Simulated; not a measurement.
# B23P24C: the cost of one run

Computed with an electronic-structure code (DFT PBE, scalar-relativistic, plane waves, PAW, unless a step's input says otherwise).

3 further runs of the same task are left out: 3 set aside as unsound or not needed. Runs told in other sessions of the task aren't counted.

## Step 1: Starting point

It takes space group P6_3mc (No. 186, hexagonal). Conventional cell: a = 3.200 Å, b = 3.200 Å, c = 5.306 Å, α = 90.00°, β = 90.00°, γ = 120.00°. Around B (site symmetry 3m) lie 4 P at 1.96 to 1.99 Å. P (site symmetry 3m) has 4 B at 1.96 to 1.99 Å in its first shell of neighbours.

Coordinates:

```
B P
1.0
     3.19974    0.00000    0.00000
    -1.59987    2.77106    0.00000
     0.00000    0.00000    5.30562
B P
2 2
Direct
  0.66667 0.33333 0.50038
  0.33333 0.66667 0.00038
  0.66667 0.33333 0.87462
  0.33333 0.66667 0.37462
```

It goes back to an entry of the Materials Project, which need not be the stable form.

It is the result of an earlier relaxation at this level (volume 11.76 Å³/atom; gap on the mesh: 1.08 eV).

The host's static dielectric tensor, from an earlier linear-response run, has a mean of 9.21.

The perfect supercell (rows 0 2 -1; 2 0 -1; -2 -2 -1 in vectors of this cell) was computed beforehand with the same settings: E(σ→0) = -21898.1733 eV for 48 atoms, gap 1.69 eV on its own mesh.

## Step 2: The defect cell

The atom at (0.000, 0.167, 0.333) of the supercell is replaced. The other atoms start on their ideal sites. Its neighbours are 3 P at 1.96 Å, 1 P at 1.99 Å.

## Step 3: Charge state 0

Input file input.yaml:

```yaml
crystal:
  lattice:
    - [-3.1997435156, 5.5421183402, -5.3056159553]
    - [6.3994870312, 1.0e-10, -5.3056159553]
    - [-3.1997435155, -5.5421183402, -5.3056159553]
  atoms:
    - { symbol: C, position: [0.9998736283, 0.166540295, 0.3332069617], spin: 0.2 }
    - { symbol: B, position: [0.666540295, 0.3332069617, 0.4998736283] }
    - { symbol: B, position: [0.3332069617, 0.9998736283, 0.166540295] }
    - { symbol: B, position: [0.166540295, 0.8332069617, 0.4998736283] }
    - { symbol: B, position: [0.8332069617, 0.4998736283, 0.166540295] }
    - { symbol: B, position: [0.4998736283, 0.666540295, 0.3332069617] }
    - { symbol: B, position: [0.166540295, 0.3332069617, 0.9998736283] }
    - { symbol: B, position: [0.8332069617, 0.9998736283, 0.666540295] }
    - { symbol: B, position: [0.4998736283, 0.166540295, 0.8332069617] }
    - { symbol: B, position: [0.9998736283, 0.666540295, 0.8332069617] }
    - { symbol: B, position: [0.666540295, 0.8332069617, 0.9998736283] }
    - { symbol: B, position: [0.3332069617, 0.4998736283, 0.666540295] }
    - { symbol: B, position: [0.3332069617, 0.166540295, 0.4998736283] }
    - { symbol: B, position: [0.9998736283, 0.3332069617, 0.666540295] }
    - { symbol: B, position: [0.666540295, 0.9998736283, 0.3332069617] }
    - { symbol: B, position: [0.4998736283, 0.8332069617, 0.666540295] }
    - { symbol: B, position: [0.166540295, 0.4998736283, 0.3332069617] }
    - { symbol: B, position: [0.8332069617, 0.666540295, 0.4998736283] }
    - { symbol: B, position: [0.4998736283, 0.3332069617, 0.166540295] }
    - { symbol: B, position: [0.166540295, 0.9998736283, 0.8332069617] }
    - { symbol: B, position: [0.8332069617, 0.166540295, 0.9998736283] }
    - { symbol: B, position: [0.3332069617, 0.666540295, 0.9998736283] }
    - { symbol: B, position: [0.9998736283, 0.8332069617, 0.166540295] }
    - { symbol: B, position: [0.666540295, 0.4998736283, 0.8332069617] }
    - { symbol: P, position: [0.8751263717, 0.0417930383, 0.208459705], spin: 0.2 }
    - { symbol: P, position: [0.5417930383, 0.208459705, 0.3751263717] }
    - { symbol: P, position: [0.208459705, 0.8751263717, 0.0417930383] }
    - { symbol: P, position: [0.0417930383, 0.708459705, 0.3751263717] }
    - { symbol: P, position: [0.708459705, 0.3751263717, 0.0417930383] }
    - { symbol: P, position: [0.3751263717, 0.5417930383, 0.208459705] }
    - { symbol: P, position: [0.0417930383, 0.208459705, 0.8751263717] }
    - { symbol: P, position: [0.708459705, 0.8751263717, 0.5417930383] }
    - { symbol: P, position: [0.3751263717, 0.0417930383, 0.708459705] }
    - { symbol: P, position: [0.8751263717, 0.5417930383, 0.708459705] }
    - { symbol: P, position: [0.5417930383, 0.708459705, 0.8751263717] }
    - { symbol: P, position: [0.208459705, 0.3751263717, 0.5417930383] }
    - { symbol: P, position: [0.208459705, 0.0417930383, 0.3751263717], spin: 0.2 }
    - { symbol: P, position: [0.8751263717, 0.208459705, 0.5417930383], spin: 0.2 }
    - { symbol: P, position: [0.5417930383, 0.8751263717, 0.208459705] }
    - { symbol: P, position: [0.3751263717, 0.708459705, 0.5417930383] }
    - { symbol: P, position: [0.0417930383, 0.3751263717, 0.208459705], spin: 0.2 }
    - { symbol: P, position: [0.708459705, 0.5417930383, 0.3751263717] }
    - { symbol: P, position: [0.3751263717, 0.208459705, 0.0417930383] }
    - { symbol: P, position: [0.0417930383, 0.8751263717, 0.708459705] }
    - { symbol: P, position: [0.708459705, 0.0417930383, 0.8751263717] }
    - { symbol: P, position: [0.208459705, 0.5417930383, 0.8751263717] }
    - { symbol: P, position: [0.8751263717, 0.708459705, 0.0417930383] }
    - { symbol: P, position: [0.5417930383, 0.3751263717, 0.708459705] }
  host:
    lattice:
      - [3.1997435156, 0.0, 0.0]
      - [-1.5998717578, 2.7710591701, 0.0]
      - [0.0, 0.0, 5.3056159553]
    atoms:
      - { symbol: B, position: [0.6666666667, 0.3333333333, 0.500379115] }
      - { symbol: B, position: [0.3333333333, 0.6666666667, 0.000379115] }
      - { symbol: P, position: [0.6666666667, 0.3333333333, 0.874620885] }
      - { symbol: P, position: [0.3333333333, 0.6666666667, 0.374620885] }
basis:
  ecutwfc: 420
  xc_grid: 2
kpoints:
  mp_grid: { grid: [2, 2, 2], shift: [0.5, 0.5, 0.5] }
hamiltonian:
  xc: pbe
scf:
  occupations: { method: gaussian, width: 0.01 }
output:
  forces: true
  stress: false
  eigenvalues: true
  populations: true
  charged_corrections:
    defect_position: [0.99987363, 0.16654029, 0.33320696]
    epsilon: [[9.0331, 0.0, 0.0], [0.0, 9.0331, 0.0], [0.0, 0.0, 9.5572]]
  write_density: true
  write_potential: true
  elf: true
  volumetric_format: npy
magnetization:
  spin_polarized: true
relax:
  adjacent_minimum: "off"
  f_tol: 0.025
  max_steps: 45
```

The run is started by

```
> dft run input.yaml --threads 4 --pin off --max-ram 10240MiB --backend cpu --events-out ev --progress --plain --runs-dir out
```

Q: Estimate wall time and peak memory on 4 threads of Intel Xeon Platinum 8488C (Sapphire Rapids), shared host.

About 70 s, with a peak of 1.8 GiB.
